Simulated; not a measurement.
# The series with 10 electrons, Tl⁷¹⁺ to Fm⁹⁰⁺

Aim: how levels and radii change as the nucleus grows at a fixed number of electrons, all in [Ne].

The numbers are computed with a radial shooting solver on a logarithmic mesh, Libxc functionals (non-relativistic Kohn-Sham, LDA (Slater exchange, Perdew-Wang correlation), spin-polarised, spherical densities, point nucleus), except any that are marked as measured or tabulated.

## Step 1: The system

```
electrons     : 10
ions          : Tl⁷¹⁺, Pb⁷²⁺, Bi⁷³⁺, Po⁷⁴⁺, At⁷⁵⁺, Rn⁷⁶⁺, Fr⁷⁷⁺, Ra⁷⁸⁺, Ac⁷⁹⁺, Th⁸⁰⁺, Pa⁸¹⁺, U⁸²⁺, Np⁸³⁺, Pu⁸⁴⁺, Am⁸⁵⁺, Cm⁸⁶⁺, Bk⁸⁷⁺, Cf⁸⁸⁺, Es⁸⁹⁺, Fm⁹⁰⁺
configuration : [Ne]
```

The outer shells:

[Ne]
```
[He] core
2s [↑↓]
2p [↑↓][↑↓][↑↓]
```

In the logs a row gives level, spin channel, occupation and eigenvalue; Etot, Ekin, Encl (electron-nucleus), Eh (Hartree) and Exc are energies, all in hartree; err is the last residual, it the number of iterations.

## Step 2: Tl⁷¹⁺

The run's settings:

```text
Z 81
configuration [Ne]
relativity non-relativistic
functional lda,pw
spin polarised
nucleus point
```

The log of the run:

```text
1s      1   1.0000       -3066.87166680
2s      1   1.0000        -699.39894938
2p      1   3.0000        -685.25840617
1s      2   1.0000       -3066.87166680
2s      2   1.0000        -699.39894938
2p      2   3.0000        -685.25840617
Etot -12417.553936447737
Ekin 12416.397983998308
Encl -25522.49991642079
Eh 815.3414273226451
Exc -126.79343134789863
err 4.9799499709798546e-11
it 13
```

Highest occupied level: 2p at -18646.8 eV.

Radial moments (bohr):

```
level  occupation  energy (eV)      <r>  outermost maximum (interpolated)  90 % within  nodes
   1s           2       -83454  0.01868                            0.0124       0.0332      0
   2s           2     -19031.6  0.07734                            0.0668        0.118      1
   2p           6     -18646.8  0.06522                            0.0517        0.105      0
```

Radial density 4πr²ρ:

```
r (bohr)  4πr²ρ (e/bohr)
0.000622           1.634
0.000829           2.810
 0.00111           4.779
 0.00147           8.009
 0.00197           13.16
 0.00262           21.05
 0.00350           32.50
 0.00467           47.89
 0.00623           66.34
 0.00830           84.78
  0.0111           97.82
  0.0147           100.3
  0.0195           92.66
  0.0261           85.26
  0.0348           92.20
  0.0464           110.7
  0.0618           113.0
  0.0825           79.49
   0.110           32.93
   0.147           6.768
   0.196          0.5514
   0.261         0.01318
```

## Step 3: Pb⁷²⁺

Input: that of step 2 with these lines changed.

```diff
@@ -1,2 +1,2 @@
-Z 81
+Z 82
 configuration [Ne]
```

The log of the run:

```text
1s      1   1.0000       -3145.64589087
2s      1   1.0000        -718.23478784
2p      1   3.0000        -703.90627231
1s      2   1.0000       -3145.64589087
2s      2   1.0000        -718.23478784
2p      2   3.0000        -703.90627231
Etot -12734.646515555196
Ekin 12733.486835898135
Encl -26165.59046609329
Eh 825.8628902526038
Exc -128.4057756126436
err 4.8032747342274985e-11
it 13
```

The top filled level is 2p, -19154.3 eV.

## Step 4: Bi⁷³⁺

Input: that of step 3 with these lines changed.

```diff
@@ -1,2 +1,2 @@
-Z 82
+Z 83
 configuration [Ne]
```

The log of the run:

```text
1s      1   1.0000       -3225.42012442
2s      1   1.0000        -737.32062926
2p      1   3.0000        -722.80414145
1s      2   1.0000       -3225.42012442
2s      2   1.0000        -737.32062926
2p      2   3.0000        -722.80414145
Etot -13055.73906992377
Ekin 13054.57570800666
Encl -26816.6809927272
Eh 836.3842835166192
Exc -130.01806871984763
err 4.6348579112216415e-11
it 13
```

The top filled level is 2p, -19668.5 eV.

## Step 5: Po⁷⁴⁺

Input: that of step 4 with these lines changed.

```diff
@@ -1,2 +1,2 @@
-Z 83
+Z 84
 configuration [Ne]
```

The log of the run:

```text
1s      1   1.0000       -3306.19436704
2s      1   1.0000        -756.65647346
2p      1   3.0000        -741.95201340
1s      2   1.0000       -3306.19436704
2s      2   1.0000        -756.65647346
2p      2   3.0000        -741.95201340
Etot -13380.831599875422
Ekin 13379.664599565363
Encl -27475.771497195055
Eh 846.9056097270941
Exc -131.63031197282538
err 4.4707506153129744e-11
it 13
```

Highest occupied level: 2p at -20190 eV.

## Step 6: At⁷⁵⁺

Input: that of step 5 with these lines changed.

```diff
@@ -1,2 +1,2 @@
-Z 84
+Z 85
 configuration [Ne]
```

The log of the run:

```text
1s      1   1.0000       -3387.96861835
2s      1   1.0000        -776.24232028
2p      1   3.0000        -761.34988802
1s      2   1.0000       -3387.96861835
2s      2   1.0000        -776.24232028
2p      2   3.0000        -761.34988802
Etot -13709.924105730748
Ekin 13708.753509852882
Encl -28142.861980325553
Eh 857.4268713674278
Exc -133.2425066255055
err 4.3203010672833644e-11
it 13
```

Highest occupied level: 2p at -20717 eV.

## Step 7: Rn⁷⁶⁺

Input: that of step 6 with these lines changed.

```diff
@@ -1,2 +1,2 @@
-Z 85
+Z 86
 configuration [Ne]
```

The log of the run:

```text
1s      1   1.0000       -3470.74287796
2s      1   1.0000        -796.07816955
2p      1   3.0000        -780.99776515
1s      2   1.0000       -3470.74287796
2s      2   1.0000        -796.07816955
2p      2   3.0000        -780.99776515
Etot -14043.016587808499
Ekin 14041.842438182965
Encl -28817.952442906448
Eh 867.9480707998865
Exc -134.85465388490303
err 4.168100877330301e-11
it 13
```

2p is the highest filled level (-21252 eV).

## Step 8: Fr⁷⁷⁺

Input: that of step 7 with these lines changed.

```diff
@@ -1,2 +1,2 @@
-Z 86
+Z 87
 configuration [Ne]
```

The log of the run:

```text
1s      1   1.0000       -3554.51714554
2s      1   1.0000        -816.16402114
2p      1   3.0000        -800.89564463
1s      2   1.0000       -3554.51714554
2s      2   1.0000        -816.16402114
2p      2   3.0000        -800.89564463
Etot -14380.109046425387
Ekin 14378.93138390245
Encl -29501.042885687297
Eh 878.4692102728981
Exc -136.46675491343927
err 4.032244792751366e-11
it 13
```

2p is the highest filled level (-21793 eV).

## Step 9: Ra⁷⁸⁺

Input: that of step 8 with these lines changed.

```diff
@@ -1,2 +1,2 @@
-Z 87
+Z 88
 configuration [Ne]
```

The log of the run:

```text
1s      1   1.0000       -3639.29142075
2s      1   1.0000        -836.49987490
2p      1   3.0000        -821.04352633
1s      2   1.0000       -3639.29142075
2s      2   1.0000        -836.49987490
2p      2   3.0000        -821.04352633
Etot -14721.201481895472
Ekin 14720.020346388974
Encl -30192.133309381155
Eh 888.9902919278244
Exc -138.07881083111545
err 3.898194794135901e-11
it 13
```

The top filled level is 2p, -22342 eV.

## Step 10: Ac⁷⁹⁺

Input: that of step 9 with these lines changed.

```diff
@@ -1,2 +1,2 @@
-Z 88
+Z 89
 configuration [Ne]
```

The log of the run:

```text
1s      1   1.0000       -3725.06570326
2s      1   1.0000        -857.08573071
2p      1   3.0000        -841.44141013
1s      2   1.0000       -3725.06570326
2s      2   1.0000        -857.08573071
2p      2   3.0000        -841.44141013
Etot -15066.29389453002
Ekin 15065.109325049641
Encl -30891.22371466738
Eh 899.5113178052793
Exc -139.69082271756162
err 3.771521937462033e-11
it 13
```

2p is the highest filled level (-22897 eV).

## Step 11: Th⁸⁰⁺

Input: that of step 10 with these lines changed.

```diff
@@ -1,2 +1,2 @@
-Z 89
+Z 90
 configuration [Ne]
```

The log of the run:

```text
1s      1   1.0000       -3811.83999279
2s      1   1.0000        -877.92158843
2p      1   3.0000        -862.08929590
1s      2   1.0000       -3811.83999279
2s      2   1.0000        -877.92158843
2p      2   3.0000        -862.08929590
Etot -15415.386284637505
Ekin 15414.198319318795
Encl -31598.314102193297
Eh 910.0322898509532
Exc -141.30279161395674
err 3.6455969316070335e-11
it 13
```

2p is the highest filled level (-23459 eV).

## Step 12: Pa⁸¹⁺

Input: that of step 11 with these lines changed.

```diff
@@ -1,2 +1,2 @@
-Z 90
+Z 91
 configuration [Ne]
```

The log of the run:

```text
1s      1   1.0000       -3899.61428904
2s      1   1.0000        -899.00744796
2p      1   3.0000        -882.98718353
1s      2   1.0000       -3899.61428904
2s      2   1.0000        -899.00744796
2p      2   3.0000        -882.98718353
Etot -15768.478652522892
Ekin 15767.287328656974
Encl -32313.40447257612
Eh 920.5532099210936
Exc -142.91471852484023
err 3.526610088717237e-11
it 13
```

The top filled level is 2p, -24027 eV.

## Step 13: U⁸²⁺

Input: that of step 12 with these lines changed.

```diff
@@ -1,2 +1,2 @@
-Z 91
+Z 92
 configuration [Ne]
```

The log of the run:

```text
1s      1   1.0000       -3988.38859175
2s      1   1.0000        -920.34330918
2p      1   3.0000        -904.13507290
1s      2   1.0000       -3988.38859175
2s      2   1.0000        -920.34330918
2p      2   3.0000        -904.13507290
Etot -16125.57099848783
Ekin 16124.37635254904
Encl -33036.49482640463
Eh 931.0740797875765
Exc -144.52660441981476
err 3.4183554832558264e-11
it 13
```

The top filled level is 2p, -24603 eV.

## Step 14: Np⁸³⁺

Input: that of step 13 with these lines changed.

```diff
@@ -1,2 +1,2 @@
-Z 92
+Z 93
 configuration [Ne]
```

The log of the run:

```text
1s      1   1.0000       -4078.16290065
2s      1   1.0000        -941.92917200
2p      1   3.0000        -925.53296391
1s      2   1.0000       -4078.16290065
2s      2   1.0000        -941.92917200
2p      2   3.0000        -925.53296391
Etot -16486.663322830515
Ekin 16485.465390503097
Encl -33767.585164241114
Eh 941.5949011426555
Exc -146.13845023515387
err 3.308229096991107e-11
it 13
```

Highest occupied level: 2p at -25185 eV.

## Step 15: Pu⁸⁴⁺

Input: that of step 14 with these lines changed.

```diff
@@ -1,2 +1,2 @@
-Z 93
+Z 94
 configuration [Ne]
```

The log of the run:

```text
1s      1   1.0000       -4168.93721548
2s      1   1.0000        -963.76503630
2p      1   3.0000        -947.18085646
1s      2   1.0000       -4168.93721548
2s      2   1.0000        -963.76503630
2p      2   3.0000        -947.18085646
Etot -16851.75562584528
Ekin 16850.55444197116
Encl -34506.675486543376
Eh 952.1156756019832
Exc -147.75025687504524
err 1.8309555821176814e-08
it 12
```

The top filled level is 2p, -25774 eV.

## Step 16: Am⁸⁵⁺

Input: that of step 15 with these lines changed.

```diff
@@ -1,2 +1,2 @@
-Z 94
+Z 95
 configuration [Ne]
```

The log of the run:

```text
1s      1   1.0000       -4260.71153604
2s      1   1.0000        -985.85090200
2p      1   3.0000        -969.07875048
1s      2   1.0000       -4260.71153604
2s      2   1.0000        -985.85090200
2p      2   3.0000        -969.07875048
Etot -17220.847907822772
Ekin 17219.64350666222
Encl -35253.76579398528
Eh 962.6364047144042
Exc -149.36202521411792
err 1.779581367566918e-08
it 12
```

2p is the highest filled level (-26370 eV).

## Step 17: Cm⁸⁶⁺

Input: that of step 16 with these lines changed.

```diff
@@ -1,2 +1,2 @@
-Z 95
+Z 96
 configuration [Ne]
```

The log of the run:

```text
1s      1   1.0000       -4353.48586210
2s      1   1.0000       -1008.18676902
2p      1   3.0000        -991.22664585
1s      2   1.0000       -4353.48586210
2s      2   1.0000       -1008.18676902
2p      2   3.0000        -991.22664585
Etot -17593.940169049758
Ekin 17592.732584065376
Encl -36008.85608697519
Eh 973.1570899571742
Exc -150.97375609711878
err 1.7307110653545905e-08
it 12
```

The top filled level is 2p, -26973 eV.

## Step 18: Bk⁸⁷⁺

Input: that of step 17 with these lines changed.

```diff
@@ -1,2 +1,2 @@
-Z 96
+Z 97
 configuration [Ne]
```

The log of the run:

```text
1s      1   1.0000       -4447.26019342
2s      1   1.0000       -1030.77263727
2p      1   3.0000       -1013.62454251
1s      2   1.0000       -4447.26019342
2s      2   1.0000       -1030.77263727
2p      2   3.0000       -1013.62454251
Etot -17971.032409809093
Ekin 17969.821673768827
Encl -36771.94636598204
Eh 983.6777327454404
Exc -152.58545034132163
err 1.6840791199163388e-08
it 12
```

The top filled level is 2p, -27582 eV.

## Step 19: Cf⁸⁸⁺

Input: that of step 18 with these lines changed.

```diff
@@ -1,2 +1,2 @@
-Z 97
+Z 98
 configuration [Ne]
```

The log of the run:

```text
1s      1   1.0000       -4542.03452982
2s      1   1.0000       -1053.60850667
2p      1   3.0000       -1036.27244037
1s      2   1.0000       -4542.03452982
2s      2   1.0000       -1053.60850667
2p      2   3.0000       -1036.27244037
Etot -18352.124630379458
Ekin 18350.910775378805
Encl -37543.03663145497
Eh 994.198334434152
Exc -154.19710873744725
err 1.6395926071028103e-08
it 12
```

2p is the highest filled level (-28198 eV).

## Step 20: Es⁸⁹⁺

Input: that of step 19 with these lines changed.

```diff
@@ -1,2 +1,2 @@
-Z 98
+Z 99
 configuration [Ne]
```

The log of the run:

```text
1s      1   1.0000       -4637.80887109
2s      1   1.0000       -1076.69437714
2p      1   3.0000       -1059.17033936
1s      2   1.0000       -4637.80887109
2s      2   1.0000       -1076.69437714
2p      2   3.0000       -1059.17033936
Etot -18737.21683103576
Ekin 18735.999888517716
Encl -38322.126883823876
Eh 1004.7188963212016
Exc -155.80873205080172
err 1.597188062407029e-08
it 12
```

Highest occupied level: 2p at -28821 eV.

## Step 21: Fm⁹⁰⁺

Input: that of step 20 with these lines changed.

```diff
@@ -1,2 +1,2 @@
-Z 99
+Z 100
 configuration [Ne]
```

The log of the run:

```text
1s      1   1.0000       -4734.58321706
2s      1   1.0000       -1100.03024862
2p      1   3.0000       -1082.31823940
1s      2   1.0000       -4734.58321706
2s      2   1.0000       -1100.03024862
2p      2   3.0000       -1082.31823940
Etot -19126.309012048605
Ekin 19125.089012823817
Encl -39109.217123500464
Eh 1015.2394196504044
Exc -157.42032102235868
err 1.556675569436644e-08
it 12
```

The top filled level is 2p, -29451 eV.

## Step 22: Summary of results

```
  ion  E (hartree)  ε(1s) (eV)  ε(2s) (eV)  ε(2p) (eV)  <r>(2p) (bohr)
Tl⁷¹⁺  -12417.5539      -83454    -19031.6    -18646.8         0.06522
Pb⁷²⁺  -12734.6465      -85597    -19544.2    -19154.3         0.06438
Bi⁷³⁺  -13055.7391      -87768      -20064    -19668.5         0.06356
Po⁷⁴⁺  -13380.8316      -89966      -20590      -20190         0.06276
At⁷⁵⁺  -13709.9241      -92191      -21123      -20717         0.06199
Rn⁷⁶⁺  -14043.0166      -94444      -21662      -21252         0.06123
Fr⁷⁷⁺  -14380.1090      -96723      -22209      -21793         0.06049
Ra⁷⁸⁺  -14721.2015      -99030      -22762      -22342         0.05976
Ac⁷⁹⁺  -15066.2939     -101364      -23322      -22897         0.05906
Th⁸⁰⁺  -15415.3863     -103725      -23889      -23459         0.05837
Pa⁸¹⁺  -15768.4787     -106114      -24463      -24027         0.05769
 U⁸²⁺  -16125.5710     -108530      -25044      -24603         0.05703
Np⁸³⁺  -16486.6633     -110972      -25631      -25185         0.05639
Pu⁸⁴⁺  -16851.7556     -113443      -26225      -25774         0.05576
Am⁸⁵⁺  -17220.8479     -115940      -26826      -26370         0.05515
Cm⁸⁶⁺  -17593.9402     -118464      -27434      -26973         0.05454
Bk⁸⁷⁺  -17971.0324     -121016      -28049      -27582         0.05396
Cf⁸⁸⁺  -18352.1246     -123595      -28670      -28198         0.05338
Es⁸⁹⁺  -18737.2168     -126201      -29298      -28821         0.05282
Fm⁹⁰⁺  -19126.3090     -128835      -29933      -29451         0.05226
```

**Reading.** From Tl⁷¹⁺ to Fm⁹⁰⁺ the 2p level deepens by a factor 1.58 and shrinks by a factor 1.25. The order of these tabulated levels, which need not hold every outer shell, does not change along the series. The configuration is held, so it need not be the ground state of every ion.

Run times: 20 timed runs behind this took 0.05 s of wall time each, on one thread (processor not recorded).
